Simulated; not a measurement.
**TiO under changes of volume**

One of the cells (12.880 Å³/atom); the others are scaled copies at fixed shape and fractional positions:

```
Ti O
1.0
     3.03100    0.00000    0.00000
    -1.51550    2.62492    0.00000
     0.00000    0.00000    3.23770
Ti O
1 1
Direct
  0.66667 0.33333 0.00000
  0.00000 0.00000 0.50000
```

- Program: an electronic-structure code
- Functional: LDA
- Potentials or basis: built-in PAW
- Cutoff: 420 eV (not typed: the program's choice for these potentials)
- k mesh: 10 × 10 × 8
- Occupations: fermi-dirac, width 0.05 eV
- Spin: no spin polarisation

```csv
volume (Å³/atom),energy over the lowest point (meV/atom),pressure (GPa)
12.107,0.00,-42.5
12.365,?,?
12.622,139.90,-44.4
12.880,211.82,-45.1
13.137,284.79,-45.6
13.395,358.37,-46.0
13.653,432.52,-46.2
```

Question: What does the run at 12.365 Å³/atom give?

Answer: Energy over the lowest point 69.18 meV/atom; pressure -43.5 GPa.

Worked out: A Birch-Murnaghan fit of order 3 (a polynomial in V^(-2/3)) to the other rows has no minimum within the range. It gives 69.26 meV/atom at 12.365 Å³/atom, against the run's 69.18, and -dE/dV = -43.5 GPa, against -43.5.

Energies are extrapolated to zero smearing.

Caveats: the PAW data sets come from PBE, with cores solved anew for the run's functional, which leaves a small shift of forces and pressure.

Cost: 7 timed runs behind this (LDA single point; inputs of 2 atoms) took 1.4 to 2.1 s of wall time each (median 1.5 s), on 2 threads of Arm Neoverse V1. Launch command: `dft run input.yaml --threads 2 --pin off --max-ram 5632MiB --backend cpu --events-out ev --progress --plain --runs-dir out`. The hosts were shared, and the program was a development build.
